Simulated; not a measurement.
# WSe2: Cu on a W site

What does Cu on a W site do to the electrons of WSe2? The defect is relaxed in a supercell and its densities are compared with the perfect crystal's.

Method: DFT PBE, scalar-relativistic, plane waves, PAW.

## Step 1: The starting structure

The structure is hexagonal, space group P6_3/mmc (No. 194). The conventional cell has a = 3.290 Å, b = 3.290 Å, c = 12.970 Å, α = 90.00°, β = 90.00°, γ = 120.00°. W (site symmetry -6m2) has 6 Se at 2.53 Å as nearest neighbours. Around Se (site symmetry 3m) lie 3 W at 2.53 Å.

As a file:

```
W Se
1.0
     9.87000    0.00000    0.00000
    -4.93500    8.54767    0.00000
     0.00000    0.00000   12.97000
W Se
18 36
Direct
  0.11111 0.22222 0.25000
  0.11111 0.55556 0.25000
  0.11111 0.88889 0.25000
  0.44444 0.22222 0.25000
  0.44444 0.55556 0.25000
  0.44444 0.88889 0.25000
  0.77778 0.22222 0.25000
  0.77778 0.55556 0.25000
  0.77778 0.88889 0.25000
  0.22222 0.11111 0.75000
  0.22222 0.44444 0.75000
  0.22222 0.77778 0.75000
  0.55556 0.11111 0.75000
  0.55556 0.44444 0.75000
  0.55556 0.77778 0.75000
  0.88889 0.11111 0.75000
  0.88889 0.44444 0.75000
  0.88889 0.77778 0.75000
  0.11111 0.22222 0.62100
  0.11111 0.55556 0.62100
  0.11111 0.88889 0.62100
  0.44444 0.22222 0.62100
  0.44444 0.55556 0.62100
  0.44444 0.88889 0.62100
  0.77778 0.22222 0.62100
  0.77778 0.55556 0.62100
  0.77778 0.88889 0.62100
  0.22222 0.11111 0.12100
  0.22222 0.44444 0.12100
  0.22222 0.77778 0.12100
  0.55556 0.11111 0.12100
  0.55556 0.44444 0.12100
  0.55556 0.77778 0.12100
  0.88889 0.11111 0.12100
  0.88889 0.44444 0.12100
  0.88889 0.77778 0.12100
  0.11111 0.22222 0.87900
  0.11111 0.55556 0.87900
  0.11111 0.88889 0.87900
  0.44444 0.22222 0.87900
  0.44444 0.55556 0.87900
  0.44444 0.88889 0.87900
  0.77778 0.22222 0.87900
  0.77778 0.55556 0.87900
  0.77778 0.88889 0.87900
  0.22222 0.11111 0.37900
  0.22222 0.44444 0.37900
  0.22222 0.77778 0.37900
  0.55556 0.11111 0.37900
  0.55556 0.44444 0.37900
  0.55556 0.77778 0.37900
  0.88889 0.11111 0.37900
  0.88889 0.44444 0.37900
  0.88889 0.77778 0.37900
```

The runs take a perfect supercell of 54 atoms; the defect goes to fractional position (0.111, 0.222, 0.250).

## Step 2: The perfect supercell

input.yaml

```yaml
crystal:
  lattice:
    - [9.87, 0.0, 0.0]
    - [-4.935, 8.547671, 0.0]
    - [0.0, 0.0, 12.97]
  atoms:
    - { symbol: W, position: [0.111111, 0.222222, 0.25] }
    - { symbol: W, position: [0.111111, 0.555556, 0.25] }
    - { symbol: W, position: [0.111111, 0.888889, 0.25] }
    - { symbol: W, position: [0.444444, 0.222222, 0.25] }
    - { symbol: W, position: [0.444444, 0.555556, 0.25] }
    - { symbol: W, position: [0.444444, 0.888889, 0.25] }
    - { symbol: W, position: [0.777778, 0.222222, 0.25] }
    - { symbol: W, position: [0.777778, 0.555556, 0.25] }
    - { symbol: W, position: [0.777778, 0.888889, 0.25] }
    - { symbol: W, position: [0.222222, 0.111111, 0.75] }
    - { symbol: W, position: [0.222222, 0.444444, 0.75] }
    - { symbol: W, position: [0.222222, 0.777778, 0.75] }
    - { symbol: W, position: [0.555556, 0.111111, 0.75] }
    - { symbol: W, position: [0.555556, 0.444444, 0.75] }
    - { symbol: W, position: [0.555556, 0.777778, 0.75] }
    - { symbol: W, position: [0.888889, 0.111111, 0.75] }
    - { symbol: W, position: [0.888889, 0.444444, 0.75] }
    - { symbol: W, position: [0.888889, 0.777778, 0.75] }
    - { symbol: Se, position: [0.111111, 0.222222, 0.621] }
    - { symbol: Se, position: [0.111111, 0.555556, 0.621] }
    - { symbol: Se, position: [0.111111, 0.888889, 0.621] }
    - { symbol: Se, position: [0.444444, 0.222222, 0.621] }
    - { symbol: Se, position: [0.444444, 0.555556, 0.621] }
    - { symbol: Se, position: [0.444444, 0.888889, 0.621] }
    - { symbol: Se, position: [0.777778, 0.222222, 0.621] }
    - { symbol: Se, position: [0.777778, 0.555556, 0.621] }
    - { symbol: Se, position: [0.777778, 0.888889, 0.621] }
    - { symbol: Se, position: [0.222222, 0.111111, 0.121] }
    - { symbol: Se, position: [0.222222, 0.444444, 0.121] }
    - { symbol: Se, position: [0.222222, 0.777778, 0.121] }
    - { symbol: Se, position: [0.555556, 0.111111, 0.121] }
    - { symbol: Se, position: [0.555556, 0.444444, 0.121] }
    - { symbol: Se, position: [0.555556, 0.777778, 0.121] }
    - { symbol: Se, position: [0.888889, 0.111111, 0.121] }
    - { symbol: Se, position: [0.888889, 0.444444, 0.121] }
    - { symbol: Se, position: [0.888889, 0.777778, 0.121] }
    - { symbol: Se, position: [0.111111, 0.222222, 0.879] }
    - { symbol: Se, position: [0.111111, 0.555556, 0.879] }
    - { symbol: Se, position: [0.111111, 0.888889, 0.879] }
    - { symbol: Se, position: [0.444444, 0.222222, 0.879] }
    - { symbol: Se, position: [0.444444, 0.555556, 0.879] }
    - { symbol: Se, position: [0.444444, 0.888889, 0.879] }
    - { symbol: Se, position: [0.777778, 0.222222, 0.879] }
    - { symbol: Se, position: [0.777778, 0.555556, 0.879] }
    - { symbol: Se, position: [0.777778, 0.888889, 0.879] }
    - { symbol: Se, position: [0.222222, 0.111111, 0.379] }
    - { symbol: Se, position: [0.222222, 0.444444, 0.379] }
    - { symbol: Se, position: [0.222222, 0.777778, 0.379] }
    - { symbol: Se, position: [0.555556, 0.111111, 0.379] }
    - { symbol: Se, position: [0.555556, 0.444444, 0.379] }
    - { symbol: Se, position: [0.555556, 0.777778, 0.379] }
    - { symbol: Se, position: [0.888889, 0.111111, 0.379] }
    - { symbol: Se, position: [0.888889, 0.444444, 0.379] }
    - { symbol: Se, position: [0.888889, 0.777778, 0.379] }
basis:
  ecutwfc: 420
  fft_grid_basis: typed
kpoints:
  mp_grid: { grid: [3, 3, 1] }
hamiltonian:
  xc: pbe
  pseudopotentials: { kind: paw }
scf:
  occupations: { method: gaussian, width: 0.05 }
output:
  forces: true
  stress: false
  eigenvalues: true
  bader: false
  write_density: true
  volumetric_format: npy
```

The run is started by

```sh
$ dft run input.yaml --threads 8 --pin off --max-ram 16384MiB --backend cpu --events-out ev --progress --plain --runs-dir out
```

Standard output, cut to the lines that bear on the results:

```text
Warning: the atoms were moved onto the symmetric positions of the space group found under crystal.symmetry.tolerance 1.0e-5 (fractional; no operation is sought that the atoms, as they stand in a round, miss by more than twice it, and no atom is moved by as much as it), and the run uses [...]
Warning: RAYON_NUM_THREADS=8 ignored (pool sized by the plan → 8); use --threads N
[...]
Pseudopotentials: kind: paw
Pseudopotential: W, paw, valence charge 14, recommended cutoff 420 eV (normal), W.paw
Pseudopotential: Se, paw, valence charge 16, recommended cutoff 420 eV (normal), Se.paw
Functional definition: PBE
[...]
Crystal: 54 atoms, lattice volume = 1094.221 Å³
Basis set: ecut = 420 eV, 21415 PW (Γ), exchange–correlation on 144×144×180 points (8 copies of the dense FFT grid, shifted against one another)
[...]
k-points: 3 of 9
[...]
SCF iter   1: F=—  HF=-383842.368749 eV  |F-HF|=—  |Δ(HF+E_count)|=         —  Δρ=4.36e-3  dr2=5.19e-2  ethr=1.77e-3  ⟨swp⟩=6.0  Hψ=5995  notcnv=0  defer=18
[...]
SCF iter   8: F=-383842.481253 eV  HF=-383842.481253 eV  |F-HF|=1.54e-8  |Δ(HF+E_count)|=   1.82e-7  Δρ=8.44e-7  dr2=7.42e-9  ethr=1.21e-11  ⟨swp⟩=7.0  Hψ=5570  notcnv=0
[...]
SCF converged after 8 iterations
Free energy (F): -383842.481253 eV
[...]
E sigma→0 (E₀):  -383842.481253 eV
Fermi energy:    13.492033 eV
[...]
--- Forces (eV/Å), atoms counted from 1 ---
  atom   1  W      0.00000000     0.00000000     0.00000000
  atom   2  W      0.00000000     0.00000000     0.00000000
  atom   3  W      0.00000000     0.00000000     0.00000000
  atom   4  W     -0.00000000     0.00000000     0.00000000
  atom   5  W     -0.00000000     0.00000000     0.00000000
  atom   6  W     -0.00000000     0.00000000     0.00000000
  atom   7  W      0.00000000     0.00000000     0.00000000
  atom   8  W      0.00000000     0.00000000     0.00000000
[...]
--- Band table (eV) ---
[...]
```

Wall time 15 s (8 threads of Intel Xeon Platinum 8259CL at 2.50GHz (Skylake/Cascade Lake), shared host); peak memory 6.6 GiB.

## Step 3: Relaxing the defect cell

Atoms within 3.2 Å of the site are nudged at random by about 0.03 Å and given small starting moments, so that symmetry and spin can break.

input.yaml: that of step 2 with these lines changed.

```diff
@@ -6,3 +6,3 @@
   atoms:
-    - { symbol: W, position: [0.111111, 0.222222, 0.25] }
+    - { symbol: Cu, position: [0.1111642307, 0.2178301249, 0.2506148076], spin: 0.5 }
     - { symbol: W, position: [0.111111, 0.555556, 0.25] }
@@ -33,4 +33,4 @@
     - { symbol: Se, position: [0.777778, 0.888889, 0.621] }
-    - { symbol: Se, position: [0.222222, 0.111111, 0.121] }
-    - { symbol: Se, position: [0.222222, 0.444444, 0.121] }
+    - { symbol: Se, position: [0.2242904201, 0.1126042266, 0.1196408193], spin: 0.5 }
+    - { symbol: Se, position: [0.2249241455, 0.4428987494, 0.1174436977], spin: 0.5 }
     - { symbol: Se, position: [0.222222, 0.777778, 0.121] }
@@ -39,3 +39,3 @@
     - { symbol: Se, position: [0.555556, 0.777778, 0.121] }
-    - { symbol: Se, position: [0.888889, 0.111111, 0.121] }
+    - { symbol: Se, position: [0.8881410395, 0.1086954195, 0.1255172938], spin: 0.5 }
     - { symbol: Se, position: [0.888889, 0.444444, 0.121] }
@@ -51,4 +51,4 @@
     - { symbol: Se, position: [0.777778, 0.888889, 0.879] }
-    - { symbol: Se, position: [0.222222, 0.111111, 0.379] }
-    - { symbol: Se, position: [0.222222, 0.444444, 0.379] }
+    - { symbol: Se, position: [0.2244994841, 0.112142774, 0.3824135392], spin: 0.5 }
+    - { symbol: Se, position: [0.2231847892, 0.4417101095, 0.377184688], spin: 0.5 }
     - { symbol: Se, position: [0.222222, 0.777778, 0.379] }
@@ -57,5 +57,7 @@
     - { symbol: Se, position: [0.555556, 0.777778, 0.379] }
-    - { symbol: Se, position: [0.888889, 0.111111, 0.379] }
+    - { symbol: Se, position: [0.8844548058, 0.1070494537, 0.3831855691], spin: 0.5 }
     - { symbol: Se, position: [0.888889, 0.444444, 0.379] }
     - { symbol: Se, position: [0.888889, 0.777778, 0.379] }
+magnetization:
+  spin_polarized: true
 basis:
@@ -73,5 +75,10 @@
   stress: false
-  eigenvalues: true
+  eigenvalues: false
   bader: false
-  write_density: true
+  write_density: false
   volumetric_format: npy
+  populations: true
+relax:
+  adjacent_minimum: "off"
+  max_steps: 25
+  f_tol: 0.05
```

The run is started by

```sh
$ dft run input.yaml --threads 8 --pin off --max-ram 16384MiB --backend cpu --events-out ev --progress --plain --runs-dir out
```

Standard output:

```text
settings of this run that can trade accuracy for cost: output.eigenvalues: false. Do not mix this run's numbers with those of runs without the same settings; the input reference describes each key
Warning: RAYON_NUM_THREADS=8 ignored (pool sized by the plan → 8); use --threads N
Engine: dft, x86_64-unknown-linux-gnu
Pseudopotentials: kind: paw
Pseudopotential: Cu, paw, valence charge 19, recommended cutoff 420 eV (normal), Cu.paw
Pseudopotential: W, paw, valence charge 14, recommended cutoff 420 eV (normal), W.paw
Pseudopotential: Se, paw, valence charge 16, recommended cutoff 420 eV (normal), Se.paw
Functional definition: PBE
  parameter kappa = 0.804
  parameter beta = 0.06672455060314922
  exchange = pbe_x(kappa = kappa, mu = beta*pi^2/3)
  correlation = pbe_c(beta = beta)
Crystal: 54 atoms, lattice volume = 1094.221 Å³
Basis set: ecut = 420 eV, 21415 PW (Γ), exchange–correlation on 144×144×180 points (8 copies of the dense FFT grid, shifted against one another)
Bands: 502, of which v1, the nominal top of the filled ones, is band 417 counted from 1 (416 counted from 0)
Symmetry: 1 space group operations
Space group: P1 (ITA 1), of the structure as read, at distance tolerance 1.0e-4 Å
Magnetic group: BNS 1.1 (UNI 1), of the structure as read, at distance tolerance 1.0e-4 Å
k-points: 5 of 9 (time reversal used)
Non-local potential: Cu, projectors of the file, l = 0: 3, l = 1: 2, l = 2: 3, l = 3: 1
Non-local potential: W, projectors of the file, l = 0: 3, l = 1: 2, l = 2: 2, l = 3: 1
Non-local potential: Se, projectors of the file, l = 0: 2, l = 1: 2, l = 2: 3, l = 3: 1
PAW form: soft (Blöchl's): semilocal exchange-correlation on the pseudo side does not see the compensation charge
PAW one-centre angular grid: Cu, 590 points (default); XC on 64 Gauss nodes
PAW one-centre angular grid: W, 590 points (default); XC on 64 Gauss nodes
PAW one-centre angular grid: Se, 590 points (default); XC on 64 Gauss nodes
Starting moments: Σ|m| = 3.5 μB on 7 of 54 sites
Initial wavefunctions: pseudopotential atomic-orbital guess
Functional: x = pbe(κ = 0.804, μ = 0.2195149727645171), c = pbe(β = 0.06672455060314922)
SCF iter   1: F=—  HF=-380082.399040 eV  |F-HF|=—  |Δ(HF+E_count)|=         —  Δρ=2.07e-2 (↑2.07e-2 ↓2.04e-2)  dr2=4.07e1  dr2_m=9.42e-2  M=2.049 μB ∫|m|=2.199 μB  β_m=0.30  ethr=3.10e-3  ⟨swp⟩=6.0  Hψ=17756  notcnv=0
Mixer restart at iter 1: flushing history
preconditioner: auto → Kerker (q_TF=auto, 2.607 Å⁻¹)  [metal: Δε(μ)=0.013 eV  Ē_g=9.005 eV  σ=0.050 eV  W_gap=0.15  n_scr=316 (ndim 8)  ℏωp=20.4 eV  f_vac=0.022  D(μ)=21.00/eV (n_scr^D=108)]
spin=Collinear: Kerker preconditioning applied to the charge; magnetization (m = ρ↑ − ρ↓) channel mixes plain (no charge-response kernel on spin).
SCF iter   2: F=—  HF=-380080.421895 eV  |F-HF|=—  |Δ(HF+E_count)|=    1.98e0  Δρ=1.38e-2 (↑1.33e-2 ↓1.38e-2)  dr2=2.03e1  dr2_m=9.07e-2  M=2.319 μB ∫|m|=2.442 μB  β_m=0.48  ethr=3.10e-3  ⟨swp⟩=2.0  Hψ=9842  notcnv=0  defer=593
SCF iter   3: F=—  HF=-380079.649606 eV  |F-HF|=—  |Δ(HF+E_count)|=   7.72e-1  Δρ=8.93e-3 (↑8.93e-3 ↓8.75e-3)  dr2=1.07e1  dr2_m=1.49e-2  M=2.467 μB ∫|m|=2.560 μB  β_m=0.48  ethr=2.44e-3  ⟨swp⟩=2.0  Hψ=9951  notcnv=0  defer=773
SCF iter   4: F=—  HF=-380078.823296 eV  |F-HF|=—  |Δ(HF+E_count)|=   8.26e-1  Δρ=1.66e-2 (↑8.71e-3 ↓1.66e-2)  dr2=6.47e0  dr2_m=1.75e-1  M=2.445 μB ∫|m|=2.566 μB  β_m=0.52  ethr=1.28e-3  ⟨swp⟩=2.6  Hψ=9277  notcnv=0  defer=773
SCF iter   5: F=—  HF=-380078.375042 eV  |F-HF|=—  |Δ(HF+E_count)|=   4.48e-1  Δρ=3.33e-3 (↑3.21e-3 ↓3.33e-3)  dr2=1.70e0  dr2_m=2.30e-3  M=2.685 μB ∫|m|=2.816 μB  β_m=0.55  ethr=7.77e-4  ⟨swp⟩=2.1  Hψ=10021  notcnv=0  defer=773
SCF iter   6: F=—  HF=-380078.214876 eV  |F-HF|=—  |Δ(HF+E_count)|=   1.60e-1  Δρ=3.47e-3 (↑2.64e-3 ↓3.47e-3)  dr2=1.03e0  dr2_m=4.29e-3  M=2.830 μB ∫|m|=2.971 μB  β_m=0.69  ethr=2.04e-4  ⟨swp⟩=2.0  Hψ=5107  notcnv=0  defer=773
[... 129 lines left out ...]
    - { symbol: Se, position: [0.22567474400498166, 0.10820273285331891, 0.12498756836814488] }
    - { symbol: Se, position: [0.22485129998482642, 0.4502839249546366, 0.12496951289622457] }
    - { symbol: Se, position: [0.22660947500497658, 0.779706816886031, 0.11519696651191821] }
    - { symbol: Se, position: [0.5535519045944037, 0.10617261182336839, 0.115091067477812] }
    - { symbol: Se, position: [0.5537011699364034, 0.44318845584745997, 0.12102123862620522] }
    - { symbol: Se, position: [0.5537889819469994, 0.7794751776561103, 0.1155661204437226] }
    - { symbol: Se, position: [0.8836016250415104, 0.10874872684451173, 0.12550233443294379] }
    - { symbol: Se, position: [0.8893701645447474, 0.44339811534112517, 0.12084720581749467] }
    - { symbol: Se, position: [0.8899869037583861, 0.7798178194964823, 0.12124665247077973] }
    - { symbol: Se, position: [0.11117039634792318, 0.22211784629275275, 0.8800774156408805] }
    - { symbol: Se, position: [0.11125989550995694, 0.5553258535294551, 0.8799972177632677] }
    - { symbol: Se, position: [0.11121787893346324, 0.8889122434510679, 0.8798940219357908] }
    - { symbol: Se, position: [0.4444110142396934, 0.22219152395557992, 0.8798882143454925] }
    - { symbol: Se, position: [0.4444950501155347, 0.5552884921187241, 0.8799493612779767] }
    - { symbol: Se, position: [0.4445735985043572, 0.8887399636832847, 0.8796168086479859] }
    - { symbol: Se, position: [0.7781133924977859, 0.22214225145733393, 0.8799964682274892] }
    - { symbol: Se, position: [0.7779285293384153, 0.5554059580632563, 0.8799165778435577] }
    - { symbol: Se, position: [0.7780720674270918, 0.8888640179664831, 0.879973450272455] }
    - { symbol: Se, position: [0.2255041131248321, 0.10785402438579275, 0.3749807454895952] }
    - { symbol: Se, position: [0.22431219017825538, 0.44924161291722664, 0.37428720246479374] }
    - { symbol: Se, position: [0.22661603714546136, 0.7794506687083298, 0.38471716764887676] }
    - { symbol: Se, position: [0.5532822436227393, 0.10615081930868663, 0.38493034033472967] }
    - { symbol: Se, position: [0.5536173753528829, 0.44316185959896487, 0.3787984313950196] }
    - { symbol: Se, position: [0.5533789501046933, 0.7791388104275664, 0.3844199380615878] }
    - { symbol: Se, position: [0.8824819351754807, 0.10812022785902471, 0.37528760437516295] }
    - { symbol: Se, position: [0.8894472856160436, 0.44351591177644634, 0.37908169946793996] }
    - { symbol: Se, position: [0.889959937302545, 0.7795863723802356, 0.37886262385908204] }
--- Löwdin populations: 54 sites ---
  site symbol       q [e]    m [muB]
     0     Cu     18.2697    -0.0003
     1      W     13.5791    -0.0002
     2      W     13.5777    -0.0003
     3      W     13.5779    -0.0002
     4      W     13.5789    -0.0002
     5      W     13.6380     0.0000
     6      W     13.5787    -0.0002
     7      W     13.6192    -0.0000
     8      W     13.5785    -0.0002
     9      W     13.6120    -0.0000
    10      W     13.6120    -0.0000
    11      W     13.6148    -0.0000
    12      W     13.6148    -0.0000
    13      W     13.6141    -0.0000
    14      W     13.6149    -0.0000
    15      W     13.6120    -0.0000
    16      W     13.6141    -0.0000
    17      W     13.6141    -0.0000
    18     Se     16.0865    -0.0000
    19     Se     16.0911    -0.0000
    20     Se     16.0914    -0.0000
    21     Se     16.0914    -0.0000
    22     Se     16.0910    -0.0000
    23     Se     16.0944    -0.0000
    24     Se     16.0911    -0.0000
    25     Se     16.0962     0.0000
    26     Se     16.0909    -0.0000
    27     Se     16.1934    -0.0002
    28     Se     16.1974    -0.0003
    29     Se     16.0689    -0.0000
    30     Se     16.0705    -0.0000
    31     Se     16.0881    -0.0000
    32     Se     16.0680    -0.0000
    33     Se     16.1942    -0.0003
    34     Se     16.0873    -0.0000
    35     Se     16.0900    -0.0000
    36     Se     16.0864    -0.0000
    37     Se     16.0908    -0.0000
    38     Se     16.0912    -0.0000
    39     Se     16.0914    -0.0000
    40     Se     16.0906    -0.0000
    41     Se     16.0943    -0.0000
    42     Se     16.0913    -0.0000
    43     Se     16.0961     0.0000
    44     Se     16.0911    -0.0000
    45     Se     16.1932    -0.0002
    46     Se     16.1960    -0.0003
    47     Se     16.0697    -0.0000
    48     Se     16.0702    -0.0000
    49     Se     16.0886    -0.0000
    50     Se     16.0681    -0.0000
    51     Se     16.1955    -0.0003
    52     Se     16.0874    -0.0000
    53     Se     16.0897    -0.0000
  spilling = 0.004462 (of n_electrons = 833.000000)
settings of this run that can trade accuracy for cost: output.eigenvalues: false. Do not mix this run's numbers with those of runs without the same settings; the input reference describes each key
```

Run time: 23 min. Hardware: 8 threads of Intel Xeon Platinum 8259CL at 2.50GHz (Skylake/Cascade Lake), shared host; peak memory 9.9 GiB.

```csv
step,energy from step 1 (eV),largest force component (eV/Å)
1,0.000,0.539
2,-0.134,0.670
3,-0.305,0.297
4,-0.334,0.041
5,-0.334,0.041
```

(Continued in part 2 of 3.)
